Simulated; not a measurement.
# BGeNH (doublet): correlated methods under varied settings at a displaced geometry (v2)

Aim: run BGeNH (doublet) at one geometry under a spread of methods and options, and see what each costs and gives.

Computed with an electronic-structure code, Gaussian basis. Level: the settings change from run to run.

21 further runs of the same task are left out: 9 that didn't finish, 12 set aside as unsound or not needed.

### Step 1. The system

The geometry is a PBE0/def2-TZVP stationary point (not a proven minimum) with its atoms shifted at random (size 0.100 Å). No spin-orbit coupling is included. The filled d shell of Ge may be among the frozen orbitals whatever the setting's name suggests; the logs give the count.

4 atoms, charge 0, spin multiplicity 2.

Atoms are counted from 1 here; the program's logs count them from 0.

Bond lengths: Ge1–B2 2.213 Å, Ge1–N3 1.859 Å, B2–N3 1.342 Å, B2–H4 1.119 Å. Angles: B2–Ge1–N3 37.2°, Ge1–B2–N3 56.9°, Ge1–B2–H4 141.8°, N3–B2–H4 156.3°, Ge1–N3–B2 85.9°.

As a file:

```
Ge    0.0307    0.0629    0.5039
B    -0.1342    0.4630   -1.6662
N    -0.0575   -0.7746   -1.1529
H     0.0256    1.2686   -2.4255
```

### Step 2. CISD/cc-pVDZ

in.yaml

```yaml
crystal:
  periodic: [false, false, false]
  atoms:
    - {symbol: Ge, position_ang: [0.030709, 0.062855, 0.503942]}
    - {symbol: B, position_ang: [-0.134165, 0.463006, -1.666201]}
    - {symbol: N, position_ang: [-0.057545, -0.774629, -1.152897]}
    - {symbol: H, position_ang: [0.025564, 1.268608, -2.425536]}
basis:
  gaussian: {orbitals: cc-pVDZ}
magnetization: {spin_polarized: false, initial_magnetization: 1}
correlation: {active_space: {ras: {orbitals: [6, 1, 37], electrons: 13, max_holes: 2, max_particles: 2}, fixed_orbitals: true}}
scf: {lower_state_search: off}
```

Launch:

```sh
$ dft run in.yaml --threads 1 --pin off --events-out ev --progress --plain --max-ram 2393MiB
```

Log:

```text
Functional definition: HF
  name "HF"
  cite "Fock, Z. Phys. 61, 126 (1930) doi:10.1007/BF01340294"
  parent pbe
  exchange = exact_x
  correlation = 0
these checks for a lower state are left out or cut short: stability, starts, cluster_reference, orbital_swaps, neighbouring_geometries, increment
640 factors; integrals over basis functions are off by at most 6.8e-4 eV
mean field evaluation 1: about -58636.8414 eV, gradient 3.8e1 eV
mean field evaluation 2: about -58636.9240 eV, gradient 3.8e1 eV
mean field evaluation 4: about -58640.8392 eV, gradient 3.8e0 eV
mean field evaluation 8: about -58640.9297 eV, gradient 4.1e-1 eV
mean field evaluation 16: about -58640.9335 eV, gradient 2.9e-6 eV
mean field -58640.93349317 eV, -2155.0145576215 hartree, gradient 2.9e-6 eV, S^2 0.750000; 0 other end points of the search recorded, 0 dependent functions left out
reference -58640.93349317 eV, -2155.0145576215 hartree; 23, 22 occupied and 37, 38 virtual orbitals, 640 factors
state -58649.05292542 eV, -2155.3129412535 hartree
Total energy: -58649.05292542 eV, -2155.3129412535 hartree
Checks for a lower state left out: stability, starts, cluster_reference, orbital_swaps, neighbouring_geometries, increment
```

Wall time 4.4 s (1 thread of Arm Neoverse V2, shared host).

From the report: 128,582 determinants.

### Step 3. BCCD(T)/cc-pVDZ

in.yaml: that of step 2 with these lines changed.

```diff
@@ -10,3 +10,4 @@
 magnetization: {spin_polarized: false, initial_magnetization: 1}
-correlation: {active_space: {ras: {orbitals: [6, 1, 37], electrons: 13, max_holes: 2, max_particles: 2}, fixed_orbitals: true}}
-scf: {lower_state_search: off}
+hamiltonian: {xc: {name: PBE0}}
+correlation: {method: bccd_t, electrons: outside_noble_gas}
+scf: {omitted_lower_state_checks: [cluster_reference]}
```

Same command.

Log, shortened:

```text
Functional definition: PBE0
  name "PBE0"
  cite "Adamo & Barone, J. Chem. Phys. 110, 6158 (1999) doi:10.1063/1.478522"
  cite "Perdew, Burke & Ernzerhof, Phys. Rev. Lett. 77, 3865 (1996) doi:10.1103/PhysRevLett.77.3865"
  parent pbe
[...]
640 factors; integrals over basis functions are off by at most 6.8e-4 eV
[...]
mean field -58688.85502492 eV, -2156.7756414311 hartree, gradient 5.4e-6 eV, S^2 0.750000; 4 other end points of the search recorded, 0 dependent functions left out
16 core orbitals not correlated: weight in the atoms' cores, before any rotation towards them, 0.998 or more for the frozen orbitals, at most 0.002 for the correlated occupied ones
reference -58640.44325075 eV, -2154.9965415450 hartree; 7, 6 occupied and 37, 38 virtual orbitals, 640 factors
second order -9.02382423 eV of doubles, -0.31917983 eV of singles
cycle   1  -8.88772157 eV  change    4.5e-1 eV  update   1.2e-1
[...]
cycle  16  -9.35942957 eV  change   -1.4e-7 eV  update   4.3e-6
perturbative correction -0.47120232 eV, -0.0173163659 hartree
Total energy: -58650.27388264 eV, -2155.3578106035 hartree
Checks for a lower state left out: cluster_reference
```

Wall time 6 s (1 thread of Arm Neoverse V2, shared host).

From the report: correlation -9.8306 eV; largest double amplitude 0.06.

### Step 4. CASSCF(1,5)/STO-3G

in.yaml: that of step 3 with these lines changed.

```diff
@@ -8,6 +8,4 @@
 basis:
-  gaussian: {orbitals: cc-pVDZ}
+  gaussian: {orbitals: STO-3G}
 magnetization: {spin_polarized: false, initial_magnetization: 1}
-hamiltonian: {xc: {name: PBE0}}
-correlation: {method: bccd_t, electrons: outside_noble_gas}
-scf: {omitted_lower_state_checks: [cluster_reference]}
+correlation: {active_space: {window: {electrons: 1, orbitals: 5}}}
```

Same command.

Log:

```text
Functional definition: HF
  name "HF"
  cite "Fock, Z. Phys. 61, 126 (1930) doi:10.1007/BF01340294"
  parent pbe
  exchange = exact_x
  correlation = 0
323 factors; integrals over basis functions are off by at most 6.8e-5 eV
mean field evaluation 1: about -57967.4973 eV, gradient 2.8e1 eV
mean field evaluation 2: about -57967.5294 eV, gradient 2.8e1 eV
mean field evaluation 4: about -57970.4689 eV, gradient 2.1e0 eV
mean field evaluation 8: about -57970.5135 eV, gradient 3.0e-3 eV
mean field evaluation 16: about -57970.5084 eV, gradient 6.5e-1 eV
mean field -57970.51186842 eV, -2130.3770173400 hartree, gradient 1.8e-6 eV, S^2 0.750000; 4 other end points of the search recorded, 0 dependent functions left out
reference -57970.51186842 eV, -2130.3770173400 hartree; 23, 22 occupied and 6, 7 virtual orbitals, 323 factors
state -57970.51186842 eV, -2130.3770173400 hartree
Total energy: -57970.51186842 eV, -2130.3770173400 hartree
```

Wall time 0.57 s (1 thread of Arm Neoverse V2, shared host).

From the report: 5 determinants; active occupations 1.00, 0.00, 0.00, 0.00, 0.00. With so small a space the active step adds no correlation: the energy is the mean field's.

### Step 5. CCSD(T)/cc-pVDZ

in.yaml: that of step 4 with these lines changed.

```diff
@@ -8,4 +8,6 @@
 basis:
-  gaussian: {orbitals: STO-3G}
+  gaussian: {orbitals: cc-pVDZ}
 magnetization: {spin_polarized: false, initial_magnetization: 1}
-correlation: {active_space: {window: {electrons: 1, orbitals: 5}}}
+hamiltonian: {xc: {name: r2SCAN}}
+correlation: {method: ccsd_t, electrons: outside_noble_gas}
+scf: {lower_state_search: light}
```

The command is unchanged.

Log, shortened:

```text
Functional definition: r2SCAN
  name "r2SCAN"
  cite "Furness, Kaplan, Ning, Perdew & Sun, J. Phys. Chem. Lett. 11, 8208 (2020) doi:10.1021/acs.jpclett.0c02405"
  cite "Furness, Kaplan, Ning, Perdew & Sun, J. Phys. Chem. Lett. 11, 9248 (2020) doi:10.1021/acs.jpclett.0c03077"
  parent r2scan
[...]
640 factors; integrals over basis functions are off by at most 6.8e-4 eV
[...]
mean field -58697.12518965 eV, -2157.0795643793 hartree, gradient 5.2e-6 eV, S^2 0.750000; 4 other end points of the search recorded, 0 dependent functions left out
[...]
16 core orbitals not correlated: weight in the atoms' cores, before any rotation towards them, 0.998 or more for the frozen orbitals, at most 0.002 for the correlated occupied ones
reference -58640.27108989 eV, -2154.9902147502 hartree; 7, 6 occupied and 37, 38 virtual orbitals, 640 factors
second order -9.09626219 eV of doubles, -0.38836898 eV of singles
cycle   1  -8.92435186 eV  change    5.5e-1 eV  update   1.2e-1
[...]
cycle  14  -9.44123034 eV  change   -3.9e-6 eV  update   1.2e-5
perturbative correction -0.49150530 eV, -0.0180624865 hartree
Total energy: -58650.20382553 eV, -2155.3552360522 hartree
```

It took 10 s on 1 thread of Arm Neoverse V2, shared host.

From the report: correlation -9.9327 eV; T1 0.020; largest double amplitude 0.06. The orbitals are Kohn-Sham ones, so correlation energy and T1 don't compare with those on Hartree-Fock orbitals.

### Step 6. HF/cc-pVDZ

in.yaml: that of step 5 with these lines changed.

```diff
@@ -10,4 +10,3 @@
 magnetization: {spin_polarized: false, initial_magnetization: 1}
-hamiltonian: {xc: {name: r2SCAN}}
-correlation: {method: ccsd_t, electrons: outside_noble_gas}
-scf: {lower_state_search: light}
+hamiltonian: {xc: hf}
+output: {orbitals: {seedname: orbitals}}
```

The command is unchanged.

Log:

```text
Functional definition: HF
  name "HF"
  cite "Fock, Z. Phys. 61, 126 (1930) doi:10.1007/BF01340294"
  parent pbe
  exchange = exact_x
  correlation = 0
640 factors; integrals over basis functions are off by at most 6.8e-4 eV
mean field evaluation 1: about -58636.8414 eV, gradient 3.8e1 eV
mean field evaluation 2: about -58636.9240 eV, gradient 3.8e1 eV
mean field evaluation 4: about -58640.8392 eV, gradient 3.8e0 eV
mean field evaluation 8: about -58640.9297 eV, gradient 4.1e-1 eV
mean field evaluation 16: about -58524.2050 eV, gradient 2.3e2 eV
mean field evaluation 32: about -58639.9389 eV, gradient 1.5e0 eV
mean field evaluation 64: about -58635.6881 eV, gradient 4.1e1 eV
mean field -58640.93349317 eV, -2155.0145576215 hartree, gradient 2.5e-5 eV, S^2 0.750000; 0 other end points of the search recorded, 0 dependent functions left out
reference -58640.93349317 eV, -2155.0145576215 hartree; 23, 22 occupied and 37, 38 virtual orbitals, 640 factors
Total energy: -58640.93349317 eV, -2155.0145576215 hartree
```

Wall time 1.1 s (1 thread of Arm Neoverse V2, shared host).

### Step 7. MP2 on UHF/cc-pVDZ

in.yaml: that of step 6 with these lines changed.

```diff
@@ -9,4 +9,5 @@
   gaussian: {orbitals: cc-pVDZ}
-magnetization: {spin_polarized: false, initial_magnetization: 1}
-hamiltonian: {xc: hf}
-output: {orbitals: {seedname: orbitals}}
+magnetization: {spin_polarized: true, initial_magnetization: 1}
+correlation: {method: mp2, electrons: valence}
+scf: {lower_state_search: off}
+output: {forces: true}
```

Launched as before.

Log, shortened:

```text
Functional definition: HF
  name "HF"
  cite "Fock, Z. Phys. 61, 126 (1930) doi:10.1007/BF01340294"
  parent pbe
[...]
640 factors; integrals over basis functions are off by at most 6.8e-4 eV
[...]
mean field -58641.05356377 eV, -2155.0189701349 hartree, gradient 2.2e-6 eV, S^2 0.773148; 0 other end points of the search recorded, 0 dependent functions left out
11 core orbitals not correlated: weight in the atoms' cores, before any rotation towards them, 1.000 or more for the frozen orbitals, at most 0.000 for the correlated occupied ones
reference -58641.05356377 eV, -2155.0189701349 hartree; 12, 11 occupied and 37, 38 virtual orbitals, 640 factors
second order -8.91108034 eV of doubles, -0.00000000 eV of singles
[...]
Total energy: -58649.96464411 eV, -2155.3464462971 hartree
Atom 0 at     0.030709     0.062855     0.503942 Å, force    -0.047946     0.240280     0.437141 eV/Å
Atom 1 at    -0.134165     0.463006    -1.666201 Å, force     0.410859    -1.872755     1.419256 eV/Å
Atom 2 at    -0.057545    -0.774629    -1.152897 Å, force    -0.285290    -0.112680    -0.395883 eV/Å
Atom 3 at     0.025564     1.268608    -2.425536 Å, force    -0.077624     1.745155    -1.460513 eV/Å
Dipole moment:    -0.005097     0.283429     0.077890 e Å
Checks for a lower state left out: starts, cluster_reference, orbital_swaps, neighbouring_geometries, increment
```

Wall time 2.2 s (1 thread of Arm Neoverse V2, shared host).

From the report: ⟨S²⟩ of the determinant 0.773 (pure doublet: 0.75).

### Step 8. The runs in one table

Where basis and cores are those of an earlier UCCSDT(Q)/cc-pVDZ run (-58650.4967 eV), and the state is the same kind, the miss against it is given.

```
                               level         correlated  functions  energy (eV)  from UCCSDT(Q) (meV)    time
                        CISD/cc-pVDZ  outside noble gas         60  -58649.0529                1443.7   4.4 s
  BCCD(T)/cc-pVDZ (on PBE0 orbitals)  outside noble gas         60  -58650.2739                 222.8     6 s
                  CASSCF(1,5)/STO-3G                            29  -57970.5119                        0.57 s
CCSD(T)/cc-pVDZ (on r2SCAN orbitals)  outside noble gas         60  -58650.2038                 292.8    10 s
                          HF/cc-pVDZ                            60  -58640.9335                9563.2   1.1 s
                  MP2 on UHF/cc-pVDZ            valence         60  -58649.9646                         2.2 s
```

### Step 9. What came out

```
quantity                                       value
    runs                                           6
quickest                  CASSCF(1,5)/STO-3G, 0.57 s
 slowest  CCSD(T)/cc-pVDZ (on r2SCAN orbitals), 10 s
```

Total energies in different bases, with other cores or another treatment of relativity can't be set against each other. CCSD(T)/cc-pVDZ (on r2SCAN orbitals) took 18 times as long as CASSCF(1,5)/STO-3G; the jobs differ in more than the method. Among the correlated runs with a miss given, it spans +223 to +1444 meV. Hartree-Fock, CASSCF and CASCI lack dynamic correlation by design. Cores frozen from Kohn-Sham orbitals shift the total energy.
